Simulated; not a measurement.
# AlGe (quartet): correlated methods under varied settings at distance Ge1–Al2 = 3.005 Å

Aim: run AlGe (quartet) at one geometry under a spread of methods and options, and see what each costs and gives.

Method: the settings change from run to run; program: unnamed code, Gaussian basis.

15 further runs of the same task are left out: 13 that didn't finish, 2 set aside as unsound or not needed.

## 1. The geometry

The geometry derives from a PBE0/def2-TZVP stationary point (not a proven minimum). One bond is set to the value named and the two fragments are kept rigid. No spin-orbit coupling is included. The filled d shell of Ge may be among the frozen orbitals whatever the setting's name suggests; the logs give the count.

2 atoms, charge 0, spin multiplicity 4.

Atoms are counted from 1 here; the program's logs count them from 0.

No contacts short enough for the rule that draws bonds.

## 2. CCSD on UHF/cc-pVDZ

in.yaml reads:

```yaml
crystal:
  periodic: [false, false, false]
  atoms:
    - {symbol: Ge, position_ang: [0.000000, 0.000000, 0.000000]}
    - {symbol: Al, position_ang: [0.000000, 0.000000, 3.005000]}
basis:
  gaussian: {orbitals: cc-pVDZ}
magnetization: {spin_polarized: true, initial_magnetization: 3}
correlation: {method: ccsd, electrons: outside_noble_gas}
scf: {lower_state_search: light}
```

Run with:

```sh
> dft run in.yaml --threads 1 --pin off --events-out ev --progress --plain --max-ram 2393MiB
```

Output, shortened:

```text
Functional definition: HF
  name "HF"
  cite "Fock, Z. Phys. 61, 126 (1930) doi:10.1007/BF01340294"
  parent pbe
[...]
511 factors; integrals over basis functions are off by at most 1.0e-3 eV
[...]
mean field -63054.45891579 eV, -2317.2086253080 hartree, gradient 3.3e-6 eV, S^2 3.774934; 5 other end points of the search recorded, 0 dependent functions left out
determinant -63054.45891579 eV, -2317.2086253080 hartree, with singles and doubles -63057.65199658 eV, -2317.3259688627 hartree
determinant -63053.16838271 eV, -2317.1611990921 hartree, with singles and doubles -63056.12209146 eV, -2317.2697458864 hartree
19 core orbitals not correlated: weight in the atoms' cores, before any rotation towards them, 1.000 or more for the frozen orbitals, at most 0.000 for the correlated occupied ones
reference -63054.45891579 eV, -2317.2086253080 hartree; 5, 2 occupied and 21, 24 virtual orbitals, 511 factors
second order -2.36816605 eV of doubles, -0.00000000 eV of singles
cycle   1  -3.19249632 eV  change    5.8e-4 eV  update   2.0e-3
[...]
cycle   9  -3.19317981 eV  change    2.2e-6 eV  update   2.2e-6
Total energy: -63057.65209560 eV, -2317.3259725017 hartree
```

Wall time 3.1 s (1 thread of Arm Neoverse V1, shared host).

From the report: ⟨S²⟩ of the determinant 3.775 (pure quartet: 3.75); correlation -3.1932 eV; T1 0.047; largest double amplitude 0.07.

## 3. NEVPT2(3,8)/cc-pVDZ

in.yaml reads:

```yaml
crystal:
  periodic: [false, false, false]
  atoms:
    - {symbol: Ge, position_ang: [0.000000, 0.000000, 0.000000]}
    - {symbol: Al, position_ang: [0.000000, 0.000000, 3.005000]}
basis:
  gaussian: {orbitals: cc-pVDZ}
magnetization: {spin_polarized: false, initial_magnetization: 3}
correlation: {method: sc_nevpt2, electrons: outside_noble_gas, active_space: {window: {electrons: 3, orbitals: 8}}}
output: {forces: true}
```

The command is unchanged.

Output, shortened:

```text
Functional definition: HF
  name "HF"
  cite "Fock, Z. Phys. 61, 126 (1930) doi:10.1007/BF01340294"
  parent pbe
[...]
511 factors; integrals over basis functions are off by at most 1.0e-3 eV
[...]
mean field -63054.36404940 eV, -2317.2051390324 hartree, gradient 1.5e-6 eV, S^2 3.750000; 2 other end points of the search recorded, 0 dependent functions left out
reference -63054.36404940 eV, -2317.2051390324 hartree; 24, 21 occupied and 21, 24 virtual orbitals, 511 factors
state -63054.77039120 eV, -2317.2200718180 hartree
state -63054.77039120 eV, -2317.2200718180 hartree; corrected -63056.93241944 eV, -2317.2995248907 hartree
[...]
Total energy: -63056.93241944 eV, -2317.2995248907 hartree
Atom 0 at     0.000000     0.000000     0.000000 Å, force     0.000000     0.000000     1.189176 eV/Å
Atom 1 at     0.000000     0.000000     3.005000 Å, force    -0.000000    -0.000000    -1.189176 eV/Å
Dipole moment:    -0.000000    -0.000000     0.330730 e Å
```

It took 4.5 s on 1 thread of Arm Neoverse V1, shared host.

From the report: 17 determinants; active occupations 0.98, 0.98, 0.98, 0.02, 0.02, 0.02, 0.00, 0.00.

## 4. CCSD on UHF/cc-pVDZ

in.yaml reads:

```yaml
crystal:
  periodic: [false, false, false]
  atoms:
    - {symbol: Ge, position_ang: [0.000000, 0.000000, 0.000000]}
    - {symbol: Al, position_ang: [0.000000, 0.000000, 3.005000]}
basis:
  gaussian: {orbitals: cc-pVDZ}
magnetization: {spin_polarized: true, initial_magnetization: 3}
correlation: {method: ccsd, electrons: all}
```

The command is unchanged.

Output, shortened:

```text
Functional definition: HF
  name "HF"
  cite "Fock, Z. Phys. 61, 126 (1930) doi:10.1007/BF01340294"
  parent pbe
[...]
511 factors; integrals over basis functions are off by at most 1.0e-3 eV
[...]
mean field -63054.45891579 eV, -2317.2086253080 hartree, gradient 3.3e-6 eV, S^2 3.774934; 5 other end points of the search recorded, 0 dependent functions left out
determinant -63054.45891579 eV, -2317.2086253080 hartree, with singles and doubles -63058.40427803 eV, -2317.3536146961 hartree
determinant -63053.16838271 eV, -2317.1611990921 hartree, with singles and doubles -63056.86601220 eV, -2317.2970844693 hartree
reference -63054.45891579 eV, -2317.2086253080 hartree; 24, 21 occupied and 21, 24 virtual orbitals, 511 factors
second order -3.16691299 eV of doubles, -0.00000000 eV of singles
cycle   1  -3.94335653 eV  change    2.0e-3 eV  update   2.3e-3
[...]
cycle   7  -3.94435494 eV  change   -3.1e-7 eV  update   2.0e-5
Total energy: -63058.40327073 eV, -2317.3535776786 hartree
```

Wall time 8 s (1 thread of Arm Neoverse V1, shared host).

From the report: ⟨S²⟩ of the determinant 3.775 (pure quartet: 3.75); correlation -3.9444 eV; T1 0.019; largest double amplitude 0.07.

## 5. CCSDT on ROHF/cc-pVDZ

in.yaml reads:

```yaml
crystal:
  periodic: [false, false, false]
  atoms:
    - {symbol: Ge, position_ang: [0.000000, 0.000000, 0.000000]}
    - {symbol: Al, position_ang: [0.000000, 0.000000, 3.005000]}
basis:
  gaussian: {orbitals: cc-pVDZ, point_charges: [{charge: -1.00, position_ang: [4.935, 0.508, 0.482]}]}
magnetization: {spin_polarized: false, initial_magnetization: 3}
correlation: {method: ccsdt, electrons: valence, diis_vectors: 2}
scf: {lower_state_search: off}
```

Launched as before.

Output, shortened:

```text
Functional definition: HF
  name "HF"
  cite "Fock, Z. Phys. 61, 126 (1930) doi:10.1007/BF01340294"
  parent pbe
[...]
844 factors; integrals over basis functions are off by at most 2.4e-7 eV
[...]
mean field -63054.34078136 eV, -2317.2042839478 hartree, gradient 5.7e-6 eV, S^2 3.750000; 0 other end points of the search recorded, 0 dependent functions left out
14 core orbitals not correlated: weight in the atoms' cores, before any rotation towards them, 1.000 or more for the frozen orbitals, at most 0.000 for the correlated occupied ones
reference -63054.34078136 eV, -2317.2042839478 hartree; 10, 7 occupied and 21, 24 virtual orbitals, 844 factors
second order -2.90482719 eV of doubles, -0.04203451 eV of singles
cycle   1  -3.44295101 eV  change   -4.9e-1 eV  update   9.9e-2
[...]
cycle  29  -3.94260246 eV  change    3.5e-7 eV  update   1.8e-6
Total energy: -63058.28338382 eV, -2317.3491719159 hartree
Checks for a lower state left out: stability, starts, cluster_reference, orbital_swaps, neighbouring_geometries, increment
```

It took 36 s on 1 thread of Arm Neoverse V1, shared host.

From the report: correlation -3.9426 eV; T1 0.038; largest double amplitude 0.10.

## 6. The runs in one table

Where basis and cores are those of an earlier FCI/cc-pVDZ run (-63057.8357 eV), and the state is the same kind, the miss against it is given.

| level | correlated | functions | energy (eV) | from FCI (meV) | time |
| --- | --- | --- | --- | --- | --- |
| CCSD on UHF/cc-pVDZ | outside noble gas | 45 | -63057.6521 | 183.6 | 3.1 s |
| NEVPT2(3,8)/cc-pVDZ | outside noble gas | 45 | -63056.9324 | 903.3 | 4.5 s |
| CCSD on UHF/cc-pVDZ | all | 45 | -63058.4033 |  | 8 s |
| CCSDT on ROHF/cc-pVDZ (beside a point charge) | valence | 45 | -63058.2834 |  | 36 s |

## 7. Results

```
quantity                                                value
    runs                                                    4
quickest                           CCSD on UHF/cc-pVDZ, 3.1 s
 slowest  CCSDT on ROHF/cc-pVDZ (beside a point charge), 36 s
```

Total energies in different bases, with other cores or another treatment of relativity can't be set against each other. CCSDT on ROHF/cc-pVDZ (beside a point charge) took 11 times as long as CCSD on UHF/cc-pVDZ; the jobs differ in more than the method. Among the correlated runs with a miss given, it spans +184 to +903 meV.
